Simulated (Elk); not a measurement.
## CdPd: equation of state with PBE

Crystal: CdPd.

```xyz
2
Lattice="3.0276 0.0000 0.0000 0.0000 3.0276 0.0000 0.0000 0.0000 3.6310" Properties=species:S:1:pos:R:3 pbc="T T T"
Cd    0.0000    0.0000    0.0000
Pd    1.5138    1.5138    1.8155
```

| Quantity | Value |
| --- | --- |
| Program | Elk 11.2.3 (patched build) |
| Task | equation of state |
| Functional | PBE |
| Potentials or basis | APW+lo converged |
| rgkmax | 10 |
| k mesh | 9 × 9 × 7 |
| Occupations | fermi-dirac, width 0.05 eV |
| Spin | no spin polarisation |

| Property | Result |
| --- | --- |
| Equilibrium volume | 17.45 Å³/atom |
| Bulk modulus at fixed shape and positions | 113 GPa |
| Pressure derivative of the bulk modulus | 5.5 |

Energy against volume, from the lowest point:
| volume (Å³/atom) | energy (meV/atom) |
| --- | --- |
| 15.643 | 83.12 |
| 15.976 | 52.74 |
| 16.309 | 30.09 |
| 16.642 | 14.28 |
| 16.974 | 4.48 |
| 17.307 | 0.00 |
| 17.640 | 0.29 |

All runs of the series together: 3.7 min on 4 threads of Arm Neoverse V1, with other jobs on the host.

Caveat: the cell was scaled at fixed shape and fractional positions, which overstates the stiffness of a crystal with free parameters, most of all of layers and chains.
